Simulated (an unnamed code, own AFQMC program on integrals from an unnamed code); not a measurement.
# HBr (singlet): quantum Monte Carlo beside coupled cluster at distance Br1–H2 = 4.714 Å, cc-pVDZ

Aim: compute HBr (singlet) with auxiliary-field quantum Monte Carlo on the same integrals as coupled cluster, and set the energies side by side.

Computed with the unnamed code, Gaussian basis, and an in-house AFQMC program on its integrals; all values are calculated. Level: cc-pVDZ, frozen cores.

To be run: Full CI; PBE (unrestricted); r2SCAN (unrestricted); PBE0 (unrestricted); CCSD(T) on RHF; B3LYP (unrestricted); wB97M-V (unrestricted); B2PLYP (unrestricted); Full CI; CCSDT(Q) on RHF; CCSDTQ on RHF; Phaseless AFQMC, CISD trial on RHF; Phaseless AFQMC, single-determinant trial on RHF; Free-projection AFQMC, CISD trial on RHF; UHF; CCSD(T) on UHF; Full CI; Full CI (triplet); CCSDT(Q) on UHF; CCSDTQ on UHF; Phaseless AFQMC, CISD trial on UHF; Phaseless AFQMC, single-determinant trial on UHF; Free-projection AFQMC, CISD trial on UHF.

1 further run of the same task is left out (it didn't finish).

**1. What is computed**

The geometry derives from a PBE0/def2-TZVP stationary point (not a proven minimum). One bond is set to the value named and the two fragments are kept rigid. No spin-orbit coupling is included. The filled d shell of Br may be among the frozen orbitals whatever the setting's name suggests; the logs give the count.

2 atoms, charge 0, spin multiplicity 1.

Atoms are counted from 1 here; the program's logs count them from 0.

No contacts short enough for the rule that draws bonds.

As a file:

```mol
BrH
  3D, bonds by distance, orders not assigned

  2  0  0  0  0  0  0  0  0  0999 V2000
    0.0000    0.0000    0.0000 Br  0  0
    0.0000    0.0000    4.7140 H   0  0
M  END
```

**2. Full CI**

Contents of in.yaml:

```yaml
crystal:
  periodic: [false, false, false]
  atoms:
    - {symbol: Br, position_ang: [0.000000, 0.000000, 0.000000]}
    - {symbol: H, position_ang: [0.000000, 0.000000, 4.714000]}
basis:
  gaussian: {orbitals: cc-pVDZ}
correlation: {method: fci, electrons: outside_noble_gas}
```

Launch:

```bash
dft run in.yaml --threads 1 --pin off --events-out ev --progress --plain --max-ram 24576MiB --backend cuda --devices 0, --max-vram 18GiB
```

What it wrote, shortened:

```text
Functional definition: HF
  name "HF"
  cite "Fock, Z. Phys. 61, 126 (1930) doi:10.1007/BF01340294"
  parent pbe
[...]
532 factors; integrals over basis functions are off by at most 2.3e-7 eV
[...]
mean field -70005.95430500 eV, -2572.6713689687 hartree, gradient 2.9e-6 eV, S^2 0.000000; 8 other end points of the search recorded, 0 dependent functions left out; unrestricted orbitals would lower it
[...]
determinant -70005.95430500 eV, -2572.6713689687 hartree, with singles and doubles -70012.72411818 eV, -2572.9201550144 hartree
determinant -70005.67407463 eV, -2572.6610706925 hartree, with singles and doubles -70012.59932297 eV, -2572.9155688750 hartree
determinant -70005.95430500 eV, -2572.6713689687 hartree, with singles and doubles -70013.72534922 eV, -2572.9569495763 hartree
determinant -70005.67407463 eV, -2572.6610706925 hartree, with singles and doubles -70013.70587376 eV, -2572.9562338663 hartree
unrestricted determinant -70011.29585056 eV, -2572.8676671473 hartree, S^2 1.0055
14 core orbitals not correlated: weight in the atoms' cores, before any rotation towards them, 1.000 or more for the frozen orbitals, at most 0.000 for the correlated occupied ones
reference -70005.95430500 eV, -2572.6713689687 hartree; 4, 4 occupied and 14, 14 virtual orbitals, 532 factors
state -70014.22900457 eV, -2572.9754585689 hartree
Total energy: -70014.22900457 eV, -2572.9754585689 hartree
```

It took 24 s on 1 × NVIDIA H100 80GB HBM3 with 1 thread of AMD EPYC 7R13 (Zen 3), shared host; peak host memory 1.6 GiB.

From the report: 2,342,800 determinants, symmetry A1.

**3. PBE (unrestricted)**

in.yaml, as its differences from that of step 2:

```diff
@@ -7,2 +7,4 @@
   gaussian: {orbitals: cc-pVDZ}
-correlation: {method: fci, electrons: outside_noble_gas}
+magnetization: {spin_polarized: true, initial_magnetization: 0}
+hamiltonian: {xc: {name: PBE}}
+output: {orbitals: {seedname: orbitals}}
```

Launch:

```bash
dft run in.yaml --threads 1 --pin off --events-out ev --progress --plain --max-ram 8192MiB --backend cpu
```

What it wrote, shortened:

```text
Functional definition: PBE
  name "PBE"
  cite "Perdew, Burke & Ernzerhof, Phys. Rev. Lett. 77, 3865 (1996) doi:10.1103/PhysRevLett.77.3865"
  parent pbe
[...]
358 factors; integrals over basis functions are off by at most 2.3e-4 eV
[...]
mean field -70047.32023255 eV, -2574.1915387671 hartree, gradient 5.8e-6 eV, S^2 0.993477; 9 other end points of the search recorded, 0 dependent functions left out
reference -70047.32026394 eV, -2574.1915399208 hartree; 18, 18 occupied and 14, 14 virtual orbitals, 358 factors
Total energy: -70047.32026394 eV, -2574.1915399208 hartree
```

Run time: 3.3 s. Hardware: 1 thread of AMD EPYC 7R13 (Zen 3), shared host; peak memory 1.6 GiB.

From the report: ⟨S²⟩ of the determinant 0.993 (pure singlet: 0.00). The determinant is far from a pure spin state, so its energy mixes those of several spin states (harmless only where they are near-degenerate, as at dissociation).

**4. r2SCAN (unrestricted)**

in.yaml, as its differences from that of step 3:

```diff
@@ -8,3 +8,2 @@
 magnetization: {spin_polarized: true, initial_magnetization: 0}
-hamiltonian: {xc: {name: PBE}}
-output: {orbitals: {seedname: orbitals}}
+hamiltonian: {xc: {name: r2SCAN}}
```

Same command.

What it wrote, shortened:

```text
Functional definition: r2SCAN
  name "r2SCAN"
  cite "Furness, Kaplan, Ning, Perdew & Sun, J. Phys. Chem. Lett. 11, 8208 (2020) doi:10.1021/acs.jpclett.0c02405"
  cite "Furness, Kaplan, Ning, Perdew & Sun, J. Phys. Chem. Lett. 11, 9248 (2020) doi:10.1021/acs.jpclett.0c03077"
  parent r2scan
[...]
358 factors; integrals over basis functions are off by at most 2.3e-4 eV
[...]
mean field -70057.48009356 eV, -2574.5649067729 hartree, gradient 6.0e-6 eV, S^2 1.000703; 8 other end points of the search recorded, 0 dependent functions left out
reference -70057.48010319 eV, -2574.5649071268 hartree; 18, 18 occupied and 14, 14 virtual orbitals, 358 factors
Total energy: -70057.48010319 eV, -2574.5649071268 hartree
```

It took 8.5 s on 1 thread of AMD EPYC 7R13 (Zen 3), shared host; peak memory 1.6 GiB.

From the report: ⟨S²⟩ of the determinant 1.001 (pure singlet: 0.00). The determinant is far from a pure spin state, so its energy mixes those of several spin states (harmless only where they are near-degenerate, as at dissociation).

**5. PBE0 (unrestricted)**

in.yaml, as its differences from that of step 4:

```diff
@@ -8,2 +8,3 @@
 magnetization: {spin_polarized: true, initial_magnetization: 0}
-hamiltonian: {xc: {name: r2SCAN}}
+hamiltonian: {xc: {name: PBE0}}
+output: {orbitals: {seedname: orbitals}}
```

Same command.

What it wrote, shortened:

```text
Functional definition: PBE0
  name "PBE0"
  cite "Adamo & Barone, J. Chem. Phys. 110, 6158 (1999) doi:10.1063/1.478522"
  cite "Perdew, Burke & Ernzerhof, Phys. Rev. Lett. 77, 3865 (1996) doi:10.1103/PhysRevLett.77.3865"
  parent pbe
[...]
358 factors; integrals over basis functions are off by at most 2.3e-4 eV
[...]
mean field -70049.86495627 eV, -2574.2850556389 hartree, gradient 5.1e-6 eV, S^2 1.001437; 8 other end points of the search recorded, 0 dependent functions left out
reference -70049.86497989 eV, -2574.2850565072 hartree; 18, 18 occupied and 14, 14 virtual orbitals, 358 factors
Total energy: -70049.86497989 eV, -2574.2850565072 hartree
```

Wall time 7 s (1 thread of AMD EPYC 7R13 (Zen 3), shared host); peak memory 1.6 GiB.

From the report: ⟨S²⟩ of the determinant 1.001 (pure singlet: 0.00). The determinant is far from a pure spin state, so its energy mixes those of several spin states (harmless only where they are near-degenerate, as at dissociation).

**6. CCSD(T) on RHF**

Contents of in.yaml:

```yaml
crystal:
  periodic: [false, false, false]
  atoms:
    - {symbol: Br, position_ang: [0.000000, 0.000000, 0.000000]}
    - {symbol: H, position_ang: [0.000000, 0.000000, 4.714000]}
basis:
  gaussian: {orbitals: cc-pVDZ}
magnetization: {spin_polarized: false}
correlation: {method: ccsd_t, electrons: outside_noble_gas, hamiltonian_folder: ham}
```

Launch:

```bash
dft run in.yaml --threads 1 --pin off --events-out ev --progress --plain --max-ram 24576MiB --backend cuda --devices 0, --max-vram 18GiB
```

What it wrote, shortened:

```text
Functional definition: HF
  name "HF"
  cite "Fock, Z. Phys. 61, 126 (1930) doi:10.1007/BF01340294"
  parent pbe
[...]
358 factors; integrals over basis functions are off by at most 2.3e-4 eV
[...]
mean field -70005.95430100 eV, -2572.6713688215 hartree, gradient 2.8e-6 eV, S^2 0.000000; 7 other end points of the search recorded, 0 dependent functions left out; unrestricted orbitals would lower it
[...]
reference -70005.95430100 eV, -2572.6713688215 hartree; 4, 4 occupied and 14, 14 virtual orbitals, 358 factors
second order -7.35152034 eV of doubles, -0.00000000 eV of singles
cycle   1  -4.68226736 eV  change    -1.4e0 eV  update   1.5e-1
[...]
cycle  16  -7.77103496 eV  change    7.7e-7 eV  update   9.1e-7
perturbative correction -0.86714391 eV, -0.0318669509 hartree
WARN: these amplitudes may be one of several solutions (largest doubles amplitude 0.92, level shift 12.03 eV)
Total energy: -70014.59247986 eV, -2572.9888160396 hartree
```

It took 22 s on 1 × NVIDIA H100 80GB HBM3 with 1 thread of AMD EPYC 7R13 (Zen 3), shared host; peak host memory 1.6 GiB.

From the report: correlation -8.6382 eV; T1 0.063; largest double amplitude 0.92. The report flags that the cluster equations may have other roots.

This run also writes the integrals to the folder ham.

**7. B3LYP (unrestricted)**

Contents of in.yaml:

```yaml
crystal:
  periodic: [false, false, false]
  atoms:
    - {symbol: Br, position_ang: [0.000000, 0.000000, 0.000000]}
    - {symbol: H, position_ang: [0.000000, 0.000000, 4.714000]}
basis:
  gaussian: {orbitals: cc-pVDZ}
magnetization: {spin_polarized: true, initial_magnetization: 0}
hamiltonian: {xc: {name: B3LYP}}
```

Launch:

```bash
dft run in.yaml --threads 1 --pin off --events-out ev --progress --plain --max-ram 8192MiB --backend cpu
```

What it wrote, shortened:

```text
Functional definition: B3LYP
  name "B3LYP"
  cite "Stephens, Devlin, Chabalowski & Frisch, J. Phys. Chem. 98, 11623 (1994) doi:10.1021/j100096a001"
  cite "Becke, Phys. Rev. A 38, 3098 (1988) doi:10.1103/PhysRevA.38.3098"
  cite "Lee, Yang & Parr, Phys. Rev. B 37, 785 (1988) doi:10.1103/PhysRevB.37.785"
  cite "Vosko, Wilk & Nusair, Can. J. Phys. 58, 1200 (1980) doi:10.1139/p80-159"
[...]
358 factors; integrals over basis functions are off by at most 2.3e-4 eV
[...]
mean field -70058.81962990 eV, -2574.6141338253 hartree, gradient 3.9e-6 eV, S^2 1.000359; 5 other end points of the search recorded, 0 dependent functions left out
reference -70058.81985379 eV, -2574.6141420530 hartree; 18, 18 occupied and 14, 14 virtual orbitals, 358 factors
Total energy: -70058.81985379 eV, -2574.6141420530 hartree
```

It took 2.8 s on 1 thread of AMD EPYC 7R13 (Zen 3), shared host; peak memory 1.6 GiB.

From the report: ⟨S²⟩ of the determinant 1.000 (pure singlet: 0.00). The determinant is far from a pure spin state, so its energy mixes those of several spin states (harmless only where they are near-degenerate, as at dissociation).

**8. wB97M-V (unrestricted)**

in.yaml, as its differences from that of step 7:

```diff
@@ -8,2 +8,3 @@
 magnetization: {spin_polarized: true, initial_magnetization: 0}
-hamiltonian: {xc: {name: B3LYP}}
+hamiltonian: {xc: {name: wB97M-V}}
+output: {orbitals: {seedname: orbitals}}
```

Same command.

What it wrote, shortened:

```text
Functional definition: wB97M-V
  name "wB97M-V"
  cite "Mardirossian & Head-Gordon, J. Chem. Phys. 144, 214110 (2016) doi:10.1063/1.4952647"
  cite "Becke, J. Chem. Phys. 107, 8554 (1997) doi:10.1063/1.475007"
  cite "Vydrov & Van Voorhis, J. Chem. Phys. 133, 244103 (2010) doi:10.1063/1.3521275"
  # Of w^i u^j: cxij and so on, Table III.
[...]
  gx(w, u) = 1 - cx + cx01*u + cx10*w
[...]
358 factors; integrals over basis functions are off by at most 2.3e-4 eV
71 factors; integrals over basis functions are off by at most 1.3e-4 eV
[...]
mean field -70053.87478991 eV, -2574.4324143072 hartree, gradient 4.1e-6 eV, S^2 1.001095; 2 other end points of the search recorded, 0 dependent functions left out
reference -70053.87482329 eV, -2574.4324155340 hartree; 18, 18 occupied and 14, 14 virtual orbitals, 358 factors
Total energy: -70053.87482329 eV, -2574.4324155340 hartree
```

It took 9 s on 1 thread of AMD EPYC 7R13 (Zen 3), shared host; peak memory 1.6 GiB.

From the report: ⟨S²⟩ of the determinant 1.001 (pure singlet: 0.00). The determinant is far from a pure spin state, so its energy mixes those of several spin states (harmless only where they are near-degenerate, as at dissociation).

**9. B2PLYP (unrestricted)**

in.yaml, as its differences from that of step 8:

```diff
@@ -8,3 +8,3 @@
 magnetization: {spin_polarized: true, initial_magnetization: 0}
-hamiltonian: {xc: {name: wB97M-V}}
-output: {orbitals: {seedname: orbitals}}
+hamiltonian: {xc: {name: B2PLYP}}
+correlation: {electrons: outside_noble_gas}
```

The command is unchanged.

What it wrote, shortened:

```text
Functional definition: B2PLYP
  name "B2PLYP"
  cite "Grimme, J. Chem. Phys. 124, 034108 (2006) doi:10.1063/1.2148954"
  cite "Becke, Phys. Rev. A 38, 3098 (1988) doi:10.1103/PhysRevA.38.3098"
  cite "Lee, Yang & Parr, Phys. Rev. B 37, 785 (1988) doi:10.1103/PhysRevB.37.785"
[...]
358 factors; integrals over basis functions are off by at most 2.3e-4 eV
[...]
mean field -70045.40461565 eV, -2574.1211411446 hartree, gradient 3.2e-11 eV, S^2 1.002440; 7 other end points of the search recorded, 0 dependent functions left out
14 core orbitals not correlated: weight in the atoms' cores, before any rotation towards them, 1.000 or more for the frozen orbitals, at most 0.000 for the correlated occupied ones
reference -70045.40475710 eV, -2574.1211463428 hartree; 4, 4 occupied and 14, 14 virtual orbitals, 358 factors
second order -3.05598390 eV of doubles, -0.00000000 eV of singles
Total energy: -70046.22987275 eV, -2574.1514687838 hartree
```

It took 4.9 s on 1 thread of AMD EPYC 7R13 (Zen 3), shared host; peak memory 1.6 GiB.

From the report: ⟨S²⟩ of the determinant 1.002 (pure singlet: 0.00). The determinant is far from a pure spin state, so its energy mixes those of several spin states (harmless only where they are near-degenerate, as at dissociation).

**10. Full CI**

Contents of in.yaml:

```yaml
hamiltonian:
  integrals:
    folder: ../ham
correlation: {method: fci}
```

Launch:

```bash
dft run in.yaml --threads 1 --pin off --events-out ev --progress --plain --max-ram 24576MiB --backend cuda --devices 0, --max-vram 18GiB
```

What it wrote:

```text
Functional definition: HF
  name "HF"
  cite "Fock, Z. Phys. 61, 126 (1930) doi:10.1007/BF01340294"
  parent pbe
  exchange = exact_x
  correlation = 0
reference -70005.95430100 eV, -2572.6713688215 hartree; 4, 4 occupied and 14, 14 virtual orbitals, 358 factors
state -70014.22900053 eV, -2572.9754584205 hartree
Total energy: -70014.22900053 eV, -2572.9754584205 hartree
```

Run time: 18 s. Hardware: 1 × NVIDIA H100 80GB HBM3 with 1 thread of AMD EPYC 7R13 (Zen 3), shared host; peak host memory 1.6 GiB.

From the report: 2,342,800 determinants.

**11. CCSDT(Q) on RHF**

Contents of in.yaml:

```yaml
crystal:
  periodic: [false, false, false]
  atoms:
    - {symbol: Br, position_ang: [0.000000, 0.000000, 0.000000]}
    - {symbol: H, position_ang: [0.000000, 0.000000, 4.714000]}
basis:
  gaussian: {orbitals: cc-pVDZ}
magnetization: {spin_polarized: false}
correlation: {method: ccsdt_q, electrons: outside_noble_gas}
```

The command is unchanged.

What it wrote, shortened:

```text
Functional definition: HF
  name "HF"
  cite "Fock, Z. Phys. 61, 126 (1930) doi:10.1007/BF01340294"
  parent pbe
[...]
532 factors; integrals over basis functions are off by at most 2.3e-7 eV
[...]
mean field -70005.95430500 eV, -2572.6713689687 hartree, gradient 2.9e-6 eV, S^2 0.000000; 9 other end points of the search recorded, 0 dependent functions left out; unrestricted orbitals would lower it
[...]
reference -70005.95430500 eV, -2572.6713689687 hartree; 4, 4 occupied and 14, 14 virtual orbitals, 532 factors
second order -7.35152368 eV of doubles, -0.00000000 eV of singles
cycle   1  -4.68226884 eV  change    -1.4e0 eV  update   1.6e-1
[...]
cycle  21  -8.26274609 eV  change   -4.7e-7 eV  update   1.1e-7
perturbative correction -0.02470079 eV, -0.0009077374 hartree
WARN: these amplitudes may be one of several solutions (largest doubles amplitude 1.01, level shift 12.03 eV)
Total energy: -70014.24175189 eV, -2572.9759270244 hartree
```

It took 20 s on 1 × NVIDIA H100 80GB HBM3 with 1 thread of AMD EPYC 7R13 (Zen 3), shared host; peak host memory 1.6 GiB.

From the report: correlation -8.2874 eV; T1 0.070; largest double amplitude 1.01. The report flags that the cluster equations may have other roots.

**12. CCSDTQ on RHF**

in.yaml, as its differences from that of step 11:

```diff
@@ -8,2 +8,2 @@
 magnetization: {spin_polarized: false}
-correlation: {method: ccsdt_q, electrons: outside_noble_gas}
+correlation: {method: ccsdtq, electrons: outside_noble_gas}
```

The command is unchanged.

What it wrote, shortened:

```text
Functional definition: HF
  name "HF"
  cite "Fock, Z. Phys. 61, 126 (1930) doi:10.1007/BF01340294"
  parent pbe
[...]
532 factors; integrals over basis functions are off by at most 2.3e-7 eV
[...]
mean field -70005.95430500 eV, -2572.6713689687 hartree, gradient 2.9e-6 eV, S^2 0.000000; 9 other end points of the search recorded, 0 dependent functions left out; unrestricted orbitals would lower it
[...]
reference -70005.95430500 eV, -2572.6713689687 hartree; 4, 4 occupied and 14, 14 virtual orbitals, 532 factors
second order -7.35152368 eV of doubles, -0.00000000 eV of singles
cycle   1  -4.68226885 eV  change    -1.4e0 eV  update   1.6e-1
[...]
cycle  22  -8.27360952 eV  change    6.1e-8 eV  update   8.1e-8
WARN: these amplitudes may be one of several solutions (largest doubles amplitude 1.01, level shift 12.03 eV)
Total energy: -70014.22791452 eV, -2572.9754185104 hartree
```

Run time: 24 s. Hardware: 1 × NVIDIA H100 80GB HBM3 with 1 thread of AMD EPYC 7R13 (Zen 3), shared host; peak host memory 1.6 GiB.

From the report: correlation -8.2736 eV; T1 0.070; largest double amplitude 1.01. The report flags that the cluster equations may have other roots.

**13. Phaseless AFQMC, CISD trial on RHF**

It reads the integrals that the CCSD(T) run on this determinant wrote.

Launch:

```bash
afqmc ham --method phaseless --trial cisd --walkers 4000 --populations 20 --least-time 60 --time-step 0.005 --steps-per-block 50 --equilibration-blocks 40 --max-blocks 4000 --target-error 0.00034 --factor-cut 1e-05 --seed 7391 --release-times 0.24,0.51,0.99,1.62,2.4 --release-step 0.03 --release-every 3 --taylor-order 6
```

What it wrote:

```text
orbitals 18  electrons 4 4  factors 85 of 358
reference energy -2572.67136882 Eh
CCSD correlation -0.28557923 Eh in 12 cycles, weight of the determinant in the CISD state 0.5198
energy of the start -2572.956930 Eh
 block  time / (1/Eh)  mean weight  energy / Eh
     1     0.250  0.9999  -2572.952922
     2     0.500  0.9999  -2572.953496
     3     0.750  0.9998  -2572.955548
     4     1.000  1.0001  -2572.957429
     5     1.250  1.0001  -2572.959422
     6     1.500  0.9998  -2572.961574
     7     1.750  1.0000  -2572.962593
     8     2.000  0.9997  -2572.962931
     9     2.250  0.9999  -2572.964958
    10     2.500  1.0000  -2572.965424
    13     3.250  0.9999  -2572.967269
    17     4.250  0.9999  -2572.969862
    21     5.250  1.0001  -2572.972304
    25     6.250  1.0002  -2572.970225
    29     7.250  1.0000  -2572.971579
    33     8.250  1.0000  -2572.974331
    37     9.250  1.0000  -2572.971787
    41    10.250  0.9998  -2572.969929
    45    11.250  1.0000  -2572.973476
    49    12.250  1.0000  -2572.969651
    53    13.250  0.9996  -2572.970498
    57    14.250  0.9996  -2572.971526
    61    15.250  1.0003  -2572.972962
    65    16.250  0.9999  -2572.971989
    69    17.250  0.9998  -2572.970153
    73    18.250  1.0001  -2572.970272
    77    19.250  1.0000  -2572.966541
    81    20.250  1.0003  -2572.968132
    85    21.250  0.9997  -2572.967052
    89    22.250  0.9999  -2572.969637
    93    23.250  0.9999  -2572.964877
    97    24.250  1.0002  -2572.968652
   101    25.250  0.9997  -2572.967352
   105    26.250  0.9999  -2572.961006
   109    27.250  1.0001  -2572.968005
   113    28.250  0.9998  -2572.964320
   117    29.250  1.0001  -2572.966330
   121    30.250  1.0001  -2572.967616
   125    31.250  0.9999  -2572.968847
   129    32.250  1.0001  -2572.965835
   133    33.250  0.9993  -2572.966401
   137    34.250  1.0004  -2572.967015
   141    35.250  1.0002  -2572.969140
   145    36.250  0.9999  -2572.964344
   149    37.250  1.0002  -2572.966665
   153    38.250  1.0001  -2572.965895
   157    39.250  0.9998  -2572.970692
   161    40.250  1.0000  -2572.967533
   165    41.250  1.0001  -2572.969348
   169    42.250  1.0001  -2572.965454
error from the spread of 20 populations
released: time / (1/Eh)  energy / Eh  error  mean overlap
  0.24  -2572.968059  0.000294  0.9987
  0.51  -2572.968156  0.000223  0.9982
  0.99  -2572.969274  0.000189  0.9981
  1.62  -2572.970294  0.000221  0.9956
  2.40  -2572.968740  0.002511  0.9982
energy -2572.967959 +/- 0.000337 Eh
```

Energy -70014.0249 ± 0.0092 eV. The run doesn't count as converged. Caveats: constraint bias not in the error; halves of the run differ; other roots.

(Continued in part 2 of 2.)
